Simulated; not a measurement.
# Al3Ru2: tests of the settings

Aim, for Al3Ru2: see how the occupation rule and width moves the results.

Computed with an electronic-structure code (DFT r2SCAN, scalar-relativistic, plane waves, PAW, unless a step's input says otherwise).

1 further run of the same task is left out (set aside as unsound or not needed). Runs told in other sessions of the task aren't counted.

### 1 The starting structure

It takes space group I4/mmm (No. 139, tetragonal). Conventional cell: a = 3.078 Å, b = 3.078 Å, c = 14.286 Å, α = 90.00°, β = 90.00°, γ = 90.00°. Al (site symmetry 4/mmm) has 8 Ru at 2.65 Å and 2 Al at 2.77 Å in its first shell of neighbours. Al (site symmetry 4mm) has 5 Ru at 2.51 to 2.86 Å and 5 Al at 2.70 to 2.77 Å in its first shell of neighbours. Ru (site symmetry 4mm) is surrounded by 9 Al at 2.51 to 2.86 Å.

Coordinates:

```
Al Ru
1.0
    -1.53890    1.53890    7.14310
     1.53890   -1.53890    7.14310
     1.53890    1.53890   -7.14310
Al Ru
3 2
Direct
  0.00000 0.00000 0.00000
  0.80618 0.80618 0.00000
  0.19382 0.19382 0.00000
  0.60587 0.60587 0.00000
  0.39413 0.39413 0.00000
```

The structure comes from the Materials Project (structure only); it is used as listed.

### 2 The base run, which the others are set against

input.yaml

```yaml
crystal:
  lattice:
    - [-1.538900875, 1.538900875, 7.14310203]
    - [1.538900875, -1.538900875, 7.14310203]
    - [1.538900875, 1.538900875, -7.14310203]
  atoms:
    - { symbol: Al, position: [0.0, 0.0, 0.0] }
    - { symbol: Al, position: [0.80618462, 0.80618462, 0.0] }
    - { symbol: Al, position: [0.19381538, 0.19381538, 0.0] }
    - { symbol: Ru, position: [0.60586857, 0.60586857, 0.0] }
    - { symbol: Ru, position: [0.39413143, 0.39413143, 0.0] }
basis:
  ecutwfc: 500
kpoints:
  mp_grid: { grid: [16, 16, 16] }
hamiltonian:
  xc: r2scan
scf:
  occupations: { method: gaussian, width: 0.1 }
output:
  forces: true
  stress: true
  eigenvalues: true
  populations: true
```

Its results, from an earlier run: -2681.2966 eV/atom at zero smearing, pressure -0.22 GPa, largest force 0.009 eV/Å, no gap on the mesh, in 7 SCF cycles and 41 s.

### 3 Occupation rule and width set to Gaussian 0.02 eV

Edit input.yaml of step 2 so:

```diff
@@ -18,3 +18,3 @@
 scf:
-  occupations: { method: gaussian, width: 0.1 }
+  occupations: { method: gaussian, width: 0.02 }
 output:
@@ -23,2 +23 @@
   eigenvalues: true
-  populations: true
```

Launch:

```console
> dft run input.yaml --threads 1 --pin off --max-ram 2560MiB --backend cpu --events-out ev --progress --plain --runs-dir out
```

Log, shortened:

```text
Warning: RAYON_NUM_THREADS=1 ignored (pool sized by the plan → 1); use --threads N
[...]
Pseudopotentials: kind: paw
Pseudopotential: Al, paw, valence charge 3, recommended cutoff 500 eV (meta_gga), Al.paw
Pseudopotential: Ru, paw, valence charge 16, recommended cutoff 500 eV (meta_gga), Ru.paw
Functional definition: r2SCAN
[...]
Crystal: 5 atoms, lattice volume = 67.666 Å³
Basis set: ecut = 500 eV, 1735 PW (Γ), FFT grids on a1+a3, a2+a3, a3, exchange–correlation on 96×96×240 points (64 copies of the dense FFT grid, shifted against one another)
Bands: 26, of which v1, the nominal top of the filled ones, is band 21 counted from 1 (20 counted from 0)
Symmetry: 16 space group operations
Space group: I4/mmm (ITA 139), of the structure as read, at distance tolerance 4.1e-5 Å
k-points: 349 of 4096
[...]
SCF iter   1: F=—  HF=-13406.445776 eV  |F-HF|=—  |Δ(HF+E_count)|=         —  Δρ=8.27e-3  dr2=5.32e-2  dr2_τ=6.14e-2  ethr=1.77e-3  ⟨swp⟩=7.3  Hψ=44880  notcnv=0
[...]
SCF iter   7: F=-13406.482936 eV  HF=-13406.482936 eV  |F-HF|=3.35e-9  |Δ(HF+E_count)|=   9.06e-8  Δρ=4.65e-6  dr2=1.29e-8  dr2_τ=4.86e-10  ethr=2.44e-10  ⟨swp⟩=8.5  Hψ=40538  notcnv=0
[...]
SCF converged after 7 iterations
Free energy (F): -13406.482936 eV
[...]
E sigma→0 (E₀):  -13406.482784 eV
Entropy (-TS):   -0.000303 eV (-0.061 meV/atom)
Fermi energy:    14.650410 eV
[...]
--- Forces (eV/Å), atoms counted from 1 ---
  atom   1  Al    -0.00000000     0.00000000    -0.00000000
  atom   2  Al     0.00000000     0.00000000     0.01116587
  atom   3  Al    -0.00000000    -0.00000000    -0.01116587
  atom   4  Ru     0.00000000     0.00000000     0.01572196
  atom   5  Ru     0.00000000     0.00000000    -0.01572196
[...]
--- Stress (GPa, compression-positive) ---
       -0.159764       0.000000      -0.000000
        0.000000      -0.159764       0.000000
        0.000000       0.000000      -0.347353
  P = ⅓ Tr σ = -0.2223 GPa (-2.223 kbar)
--- Band table (eV; the first three rows and the last of 349) ---
  k-point 0: bands = ["-59.3582", "-59.3507", "-28.6557", "-28.5787", "-28.5787", "-28.5700", "-28.5700", "-28.5538", "3.7531", "6.8683", "7.1061", "10.8185", "11.1280", "11.4097", "13.1083", "13.1702", "13.1702", "13.7057", "13.7057", "14.3374", "14.4783", "18.2975", "19.6312", [...]
[...]
```

Wall time 33 s (1 thread of Intel Xeon 6975P-C (Granite Rapids), shared host); peak memory 0.96 GiB.

Result: -2681.2966 eV/atom at zero smearing, pressure -0.22 GPa, largest force 0.016 eV/Å and no gap on the mesh.

### 4 Occupation rule and width: Gaussian 0.2 eV

Edit input.yaml of step 3 so:

```diff
@@ -18,3 +18,3 @@
 scf:
-  occupations: { method: gaussian, width: 0.02 }
+  occupations: { method: gaussian, width: 0.2 }
 output:
```

Launch:

```console
> dft run input.yaml --threads 1 --pin off --max-ram 2560MiB --backend cpu --events-out ev --progress --plain --runs-dir out
```

Log, shortened:

```text
Warning: RAYON_NUM_THREADS=1 ignored (pool sized by the plan → 1); use --threads N
[...]
[... 4 set-up lines as earlier in the session ...]
[...]
Crystal: 5 atoms, lattice volume = 67.666 Å³
Basis set: ecut = 500 eV, 1735 PW (Γ), FFT grids on a1+a3, a2+a3, a3, exchange–correlation on 96×96×240 points (64 copies of the dense FFT grid, shifted against one another)
Bands: 26, of which v1, the nominal top of the filled ones, is band 21 counted from 1 (20 counted from 0)
[... 2 set-up lines as earlier in the session ...]
k-points: 349 of 4096
[...]
SCF iter   1: F=—  HF=-13406.456780 eV  |F-HF|=—  |Δ(HF+E_count)|=         —  Δρ=8.19e-3  dr2=5.14e-2  dr2_τ=6.13e-2  ethr=1.77e-3  ⟨swp⟩=6.2  Hψ=41646  notcnv=0
[...]
SCF iter   7: F=-13406.494360 eV  HF=-13406.494360 eV  |F-HF|=3.80e-9  |Δ(HF+E_count)|=   1.08e-7  Δρ=4.77e-6  dr2=1.39e-8  dr2_τ=5.10e-10  ethr=2.44e-10  ⟨swp⟩=8.6  Hψ=42884  notcnv=0
[...]
SCF converged after 7 iterations
Free energy (F): -13406.494360 eV
[...]
E sigma→0 (E₀):  -13406.482995 eV
Entropy (-TS):   -0.022731 eV (-4.546 meV/atom)
Fermi energy:    14.642793 eV
[...]
--- Forces (eV/Å), atoms counted from 1 ---
  atom   1  Al    -0.00000000     0.00000000     0.00000000
  atom   2  Al     0.00000000    -0.00000000    -0.00716840
  atom   3  Al     0.00000000     0.00000000     0.00716840
  atom   4  Ru     0.00000000    -0.00000000    -0.00184161
  atom   5  Ru     0.00000000     0.00000000     0.00184161
[...]
--- Stress (GPa, compression-positive) ---
       -0.178787       0.000000       0.000000
        0.000000      -0.178787      -0.000000
        0.000000      -0.000000      -0.206587
  P = ⅓ Tr σ = -0.1881 GPa (-1.881 kbar)
--- Band table (eV; the first three rows and the last of 349) ---
[... band rows left out ...]
[...]
```

Wall time 32 s (1 thread of Intel Xeon 6975P-C (Granite Rapids), shared host); peak memory 0.96 GiB.

Read-out: -2681.2966 eV/atom at zero smearing, pressure -0.19 GPa, largest force 0.007 eV/Å and no gap on the mesh.

### 5 Occupation rule and width: Gaussian 0.3 eV

Edit input.yaml of step 4 so:

```diff
@@ -18,3 +18,3 @@
 scf:
-  occupations: { method: gaussian, width: 0.2 }
+  occupations: { method: gaussian, width: 0.3 }
 output:
```

Launch:

```console
> dft run input.yaml --threads 1 --pin off --max-ram 2560MiB --backend cpu --events-out ev --progress --plain --runs-dir out
```

Log, shortened:

```text
Warning: RAYON_NUM_THREADS=1 ignored (pool sized by the plan → 1); use --threads N
[...]
[... 4 set-up lines as earlier in the session ...]
[...]
Crystal: 5 atoms, lattice volume = 67.666 Å³
Basis set: ecut = 500 eV, 1735 PW (Γ), FFT grids on a1+a3, a2+a3, a3, exchange–correlation on 96×96×240 points (64 copies of the dense FFT grid, shifted against one another)
Bands: 26, of which v1, the nominal top of the filled ones, is band 21 counted from 1 (20 counted from 0)
[... 2 set-up lines as earlier in the session ...]
k-points: 349 of 4096
[...]
SCF iter   1: F=—  HF=-13406.470968 eV  |F-HF|=—  |Δ(HF+E_count)|=         —  Δρ=8.05e-3  dr2=4.86e-2  dr2_τ=6.12e-2  ethr=1.77e-3  ⟨swp⟩=5.9  Hψ=40526  notcnv=0
[...]
SCF iter   7: F=-13406.509187 eV  HF=-13406.509187 eV  |F-HF|=3.94e-9  |Δ(HF+E_count)|=   1.24e-7  Δρ=4.87e-6  dr2=1.44e-8  dr2_τ=5.51e-10  ethr=2.44e-10  ⟨swp⟩=6.5  Hψ=44367  notcnv=0
[...]
SCF converged after 7 iterations
Free energy (F): -13406.509187 eV
[...]
E sigma→0 (E₀):  -13406.481394 eV
Entropy (-TS):   -0.055585 eV (-11.117 meV/atom)
Fermi energy:    14.657850 eV
[...]
--- Forces (eV/Å), atoms counted from 1 ---
  atom   1  Al    -0.00000000     0.00000000     0.00000000
  atom   2  Al     0.00000000    -0.00000000    -0.02483331
  atom   3  Al     0.00000000    -0.00000000     0.02483331
  atom   4  Ru     0.00000000     0.00000000    -0.01708089
  atom   5  Ru     0.00000000     0.00000000     0.01708089
[...]
--- Stress (GPa, compression-positive) ---
       -0.182841       0.000000       0.000000
        0.000000      -0.182841      -0.000000
        0.000000       0.000000      -0.028626
  P = ⅓ Tr σ = -0.1314 GPa (-1.314 kbar)
--- Band table (eV; the first three rows and the last of 349) ---
[... band rows left out ...]
[...]
```

Run time: 35 s. Hardware: 1 thread of Intel Xeon 6975P-C (Granite Rapids), shared host; peak memory 0.96 GiB.

This run gives -2681.2963 eV/atom at zero smearing, pressure -0.13 GPa, largest force 0.025 eV/Å and no gap on the mesh.

### 6 Occupation rule and width set to Fermi–Dirac 0.1 eV

Edit input.yaml of step 5 so:

```diff
@@ -18,3 +18,3 @@
 scf:
-  occupations: { method: gaussian, width: 0.3 }
+  occupations: { method: fermi_dirac, width: 0.1 }
 output:
```

Launch:

```console
> dft run input.yaml --threads 1 --pin off --max-ram 2560MiB --backend cpu --events-out ev --progress --plain --runs-dir out
```

Log, shortened:

```text
Warning: RAYON_NUM_THREADS=1 ignored (pool sized by the plan → 1); use --threads N
[...]
[... 4 set-up lines as earlier in the session ...]
[...]
Crystal: 5 atoms, lattice volume = 67.666 Å³
Basis set: ecut = 500 eV, 1735 PW (Γ), FFT grids on a1+a3, a2+a3, a3, exchange–correlation on 96×96×240 points (64 copies of the dense FFT grid, shifted against one another)
Bands: 26, of which v1, the nominal top of the filled ones, is band 21 counted from 1 (20 counted from 0)
[... 2 set-up lines as earlier in the session ...]
k-points: 349 of 4096
[...]
SCF iter   1: F=—  HF=-13406.464349 eV  |F-HF|=—  |Δ(HF+E_count)|=         —  Δρ=8.10e-3  dr2=4.97e-2  dr2_τ=6.12e-2  ethr=1.77e-3  ⟨swp⟩=6.6  Hψ=43109  notcnv=0
[...]
SCF iter   7: F=-13406.502397 eV  HF=-13406.502397 eV  |F-HF|=3.75e-9  |Δ(HF+E_count)|=   1.15e-7  Δρ=4.75e-6  dr2=1.36e-8  dr2_τ=5.27e-10  ethr=2.44e-10  ⟨swp⟩=5.5  Hψ=38713  notcnv=0
[...]
SCF converged after 7 iterations
Free energy (F): -13406.502397 eV
[...]
E sigma→0 (E₀):  -13406.481854 eV
Entropy (-TS):   -0.041086 eV (-8.217 meV/atom)
Fermi energy:    14.651917 eV
[...]
--- Forces (eV/Å), atoms counted from 1 ---
  atom   1  Al    -0.00000000     0.00000000     0.00000000
  atom   2  Al     0.00000000    -0.00000000    -0.01664681
  atom   3  Al    -0.00000000     0.00000000     0.01664681
  atom   4  Ru     0.00000000     0.00000000    -0.01076936
  atom   5  Ru     0.00000000     0.00000000     0.01076936
[...]
--- Stress (GPa, compression-positive) ---
       -0.180018       0.000000       0.000000
        0.000000      -0.180018      -0.000000
        0.000000      -0.000000      -0.106685
  P = ⅓ Tr σ = -0.1556 GPa (-1.556 kbar)
--- Band table (eV; the first three rows and the last of 349) ---
[... band rows left out ...]
[...]
```

Run time: 33 s. Hardware: 1 thread of Intel Xeon 6975P-C (Granite Rapids), shared host; peak memory 0.94 GiB.

Result: -2681.2964 eV/atom at zero smearing, pressure -0.16 GPa, largest force 0.017 eV/Å and no gap on the mesh.

### 7 Occupation rule and width set to Methfessel–Paxton 0.02 eV

Edit input.yaml of step 6 so:

```diff
@@ -18,3 +18,3 @@
 scf:
-  occupations: { method: fermi_dirac, width: 0.1 }
+  occupations: { method: methfessel_paxton, width: 0.02 }
 output:
```

Launch:

```console
> dft run input.yaml --threads 1 --pin off --max-ram 2560MiB --backend cpu --events-out ev --progress --plain --runs-dir out
```

Log, shortened:

```text
[...]
SCF converged after 7 iterations
Stability not checked: this state was not tested for a lower state beside it, because cold or Methfessel-Paxton smearing, or corrected tetrahedra, fill the levels in a way that the test cannot read (fill_not_monotonic; see scf.lower_state_search)
Free energy (F): -13406.482776 eV
[...]
E sigma→0 (E₀):  -13406.482777 eV
Entropy (-TS):   0.000003 eV (0.001 meV/atom)
Fermi energy:    14.653659 eV
[...]
--- Forces (eV/Å), atoms counted from 1 ---
  atom   1  Al    -0.00000000     0.00000000     0.00000000
  atom   2  Al     0.00000000    -0.00000000     0.01075278
  atom   3  Al     0.00000000    -0.00000000    -0.01075278
  atom   4  Ru     0.00000000     0.00000000     0.01568718
  atom   5  Ru     0.00000000     0.00000000    -0.01568718
[...]
--- Stress (GPa, compression-positive) ---
       -0.161556      -0.000000       0.000000
       -0.000000      -0.161556      -0.000000
        0.000000       0.000000      -0.344813
  P = ⅓ Tr σ = -0.2226 GPa (-2.226 kbar)
--- Band table (eV; the first three rows and the last of 349) ---
  k-point 0: bands = ["-59.3581", "-59.3506", "-28.6556", "-28.5787", "-28.5787", "-28.5700", "-28.5700", "-28.5537", "3.7532", "6.8683", "7.1060", "10.8185", "11.1280", "11.4096", "13.1084", "13.1703", "13.1703", "13.7058", "13.7058", "14.3374", "14.4782", "18.2975", "19.6312", [...]
[...]
```

Run time: 33 s. Hardware: 1 thread of Intel Xeon 6975P-C (Granite Rapids), shared host; peak memory 0.96 GiB.

This run gives -2681.2966 eV/atom at zero smearing, pressure -0.22 GPa, largest force 0.016 eV/Å and no gap on the mesh.

### 8 Occupation rule and width: Methfessel–Paxton 0.2 eV

Edit input.yaml of step 7 so:

```diff
@@ -18,3 +18,3 @@
 scf:
-  occupations: { method: methfessel_paxton, width: 0.02 }
+  occupations: { method: methfessel_paxton, width: 0.2 }
 output:
```

Launch:

```console
> dft run input.yaml --threads 1 --pin off --max-ram 2560MiB --backend cpu --events-out ev --progress --plain --runs-dir out
```

Log, shortened:

```text
[...]
SCF converged after 7 iterations
Stability not checked: this state was not tested for a lower state beside it, because cold or Methfessel-Paxton smearing, or corrected tetrahedra, fill the levels in a way that the test cannot read (fill_not_monotonic; see scf.lower_state_search)
Free energy (F): -13406.482869 eV
[...]
E sigma→0 (E₀):  -13406.483426 eV
Entropy (-TS):   0.002229 eV (0.446 meV/atom)
Fermi energy:    14.630993 eV
[...]
--- Forces (eV/Å), atoms counted from 1 ---
  atom   1  Al    -0.00000000     0.00000000     0.00000000
  atom   2  Al    -0.00000000    -0.00000000     0.01120678
  atom   3  Al     0.00000000     0.00000000    -0.01120678
  atom   4  Ru     0.00000000     0.00000000     0.01432224
  atom   5  Ru     0.00000000    -0.00000000    -0.01432224
[...]
--- Stress (GPa, compression-positive) ---
       -0.162788       0.000000       0.000000
        0.000000      -0.162788       0.000000
        0.000000      -0.000000      -0.372165
  P = ⅓ Tr σ = -0.2326 GPa (-2.326 kbar)
--- Band table (eV; the first three rows and the last of 349) ---
  k-point 0: bands = ["-59.3567", "-59.3492", "-28.6548", "-28.5771", "-28.5771", "-28.5684", "-28.5684", "-28.5529", "3.7531", "6.8681", "7.1063", "10.8188", "11.1290", "11.4107", "13.1087", "13.1709", "13.1709", "13.7064", "13.7064", "14.3386", "14.4795", "18.2977", "19.6315", [...]
[...]
```

Run time: 32 s. Hardware: 1 thread of Intel Xeon 6975P-C (Granite Rapids), shared host; peak memory 0.97 GiB.

Result: -2681.2967 eV/atom at zero smearing, pressure -0.23 GPa, largest force 0.014 eV/Å and no gap on the mesh.

### 9 Occupation rule and width set to cold 0.01 eV

Edit input.yaml of step 8 so:

```diff
@@ -18,3 +18,3 @@
 scf:
-  occupations: { method: methfessel_paxton, width: 0.2 }
+  occupations: { method: cold, width: 0.01 }
 output:
```

Launch:

```console
> dft run input.yaml --threads 1 --pin off --max-ram 2560MiB --backend cpu --events-out ev --progress --plain --runs-dir out
```

Log, shortened:

```text
[...]
SCF converged after 7 iterations
Stability not checked: this state was not tested for a lower state beside it, because cold or Methfessel-Paxton smearing, or corrected tetrahedra, fill the levels in a way that the test cannot read (fill_not_monotonic; see scf.lower_state_search)
Free energy (F): -13406.482793 eV
[...]
E sigma→0 (E₀):  -13406.482789 eV
Entropy (-TS):   -0.000014 eV (-0.003 meV/atom)
Fermi energy:    14.654563 eV
[...]
--- Forces (eV/Å), atoms counted from 1 ---
  atom   1  Al    -0.00000000     0.00000000     0.00000000
  atom   2  Al    -0.00000000    -0.00000000     0.00942177
  atom   3  Al    -0.00000000     0.00000000    -0.00942177
  atom   4  Ru     0.00000000     0.00000000     0.01510310
  atom   5  Ru     0.00000000     0.00000000    -0.01510310
[...]
--- Stress (GPa, compression-positive) ---
       -0.162509       0.000000      -0.000000
        0.000000      -0.162509       0.000000
       -0.000000      -0.000000      -0.341528
  P = ⅓ Tr σ = -0.2222 GPa (-2.222 kbar)
--- Band table (eV; the first three rows and the last of 349) ---
  k-point 0: bands = ["-59.3583", "-59.3508", "-28.6556", "-28.5789", "-28.5789", "-28.5702", "-28.5702", "-28.5537", "3.7533", "6.8683", "7.1058", "10.8185", "11.1278", "11.4094", "13.1085", "13.1702", "13.1702", "13.7058", "13.7058", "14.3371", "14.4780", "18.2974", "19.6313", [...]
[...]
```

It took 36 s on 1 thread of Intel Xeon 6975P-C (Granite Rapids), shared host; peak memory 0.95 GiB.

Result: -2681.2966 eV/atom at zero smearing, pressure -0.22 GPa, largest force 0.015 eV/Å and no gap on the mesh.

### 10 Occupation rule and width set to cold 0.1 eV

Edit input.yaml of step 9 so:

```diff
@@ -18,3 +18,3 @@
 scf:
-  occupations: { method: cold, width: 0.01 }
+  occupations: { method: cold, width: 0.1 }
 output:
```

Launch:

```console
> dft run input.yaml --threads 1 --pin off --max-ram 2560MiB --backend cpu --events-out ev --progress --plain --runs-dir out
```

Log, shortened:

```text
Warning: RAYON_NUM_THREADS=1 ignored (pool sized by the plan → 1); use --threads N
[...]
[... 4 set-up lines as earlier in the session ...]
[...]
Crystal: 5 atoms, lattice volume = 67.666 Å³
Basis set: ecut = 500 eV, 1735 PW (Γ), FFT grids on a1+a3, a2+a3, a3, exchange–correlation on 96×96×240 points (64 copies of the dense FFT grid, shifted against one another)
Bands: 26, of which v1, the nominal top of the filled ones, is band 21 counted from 1 (20 counted from 0)
[... 2 set-up lines as earlier in the session ...]
k-points: 349 of 4096
[...]
SCF converged after 7 iterations
Stability not checked: this state was not tested for a lower state beside it, because cold or Methfessel-Paxton smearing, or corrected tetrahedra, fill the levels in a way that the test cannot read (fill_not_monotonic; see scf.lower_state_search)
Free energy (F): -13406.483361 eV
[...]
E sigma→0 (E₀):  -13406.483330 eV
Entropy (-TS):   -0.000094 eV (-0.019 meV/atom)
Fermi energy:    14.644268 eV
[...]
--- Forces (eV/Å), atoms counted from 1 ---
  atom   1  Al    -0.00000000     0.00000000     0.00000000
  atom   2  Al     0.00000000     0.00000000     0.01171579
  atom   3  Al     0.00000000     0.00000000    -0.01171579
  atom   4  Ru     0.00000000     0.00000000     0.01516241
  atom   5  Ru     0.00000000     0.00000000    -0.01516241
[...]
--- Stress (GPa, compression-positive) ---
       -0.162825       0.000000       0.000000
        0.000000      -0.162825       0.000000
        0.000000       0.000000      -0.354245
  P = ⅓ Tr σ = -0.2266 GPa (-2.266 kbar)
--- Band table (eV; the first three rows and the last of 349) ---
[... band rows left out ...]
[...]
```

Run time: 33 s. Hardware: 1 thread of Intel Xeon 6975P-C (Granite Rapids), shared host; peak memory 0.96 GiB.

Result: -2681.2967 eV/atom at zero smearing, pressure -0.23 GPa, largest force 0.015 eV/Å and no gap on the mesh.

### 11 Occupation rule and width set to cold 0.2 eV

Edit input.yaml of step 10 so:

```diff
@@ -18,3 +18,3 @@
 scf:
-  occupations: { method: cold, width: 0.1 }
+  occupations: { method: cold, width: 0.2 }
 output:
```

Launch:

```console
> dft run input.yaml --threads 1 --pin off --max-ram 2560MiB --backend cpu --events-out ev --progress --plain --runs-dir out
```

Log, shortened:

```text
[...]
SCF converged after 7 iterations
Stability not checked: this state was not tested for a lower state beside it, because cold or Methfessel-Paxton smearing, or corrected tetrahedra, fill the levels in a way that the test cannot read (fill_not_monotonic; see scf.lower_state_search)
Free energy (F): -13406.480547 eV
[...]
E sigma→0 (E₀):  -13406.484575 eV
Entropy (-TS):   0.012083 eV (2.417 meV/atom)
Fermi energy:    14.617156 eV
[...]
--- Forces (eV/Å), atoms counted from 1 ---
  atom   1  Al    -0.00000000     0.00000000     0.00000000
  atom   2  Al     0.00000000    -0.00000000     0.01983242
  atom   3  Al     0.00000000    -0.00000000    -0.01983242
  atom   4  Ru     0.00000000     0.00000000     0.02769749
  atom   5  Ru     0.00000000    -0.00000000    -0.02769749
[...]
--- Stress (GPa, compression-positive) ---
       -0.139748      -0.000000      -0.000000
       -0.000000      -0.139748       0.000000
        0.000000      -0.000000      -0.492586
  P = ⅓ Tr σ = -0.2574 GPa (-2.574 kbar)
--- Band table (eV; the first three rows and the last of 349) ---
  k-point 0: bands = ["-59.3517", "-59.3442", "-28.6515", "-28.5718", "-28.5718", "-28.5631", "-28.5631", "-28.5496", "3.7526", "6.8672", "7.1080", "10.8203", "11.1330", "11.4148", "13.1098", "13.1732", "13.1732", "13.7088", "13.7088", "14.3428", "14.4837", "18.2987", "19.6321", [...]
[...]
```

Wall time 33 s (1 thread of Intel Xeon 6975P-C (Granite Rapids), shared host); peak memory 0.96 GiB.

Read-out: -2681.2969 eV/atom at zero smearing, pressure -0.26 GPa, largest force 0.028 eV/Å and no gap on the mesh.

(Continued in part 2 of 2.)
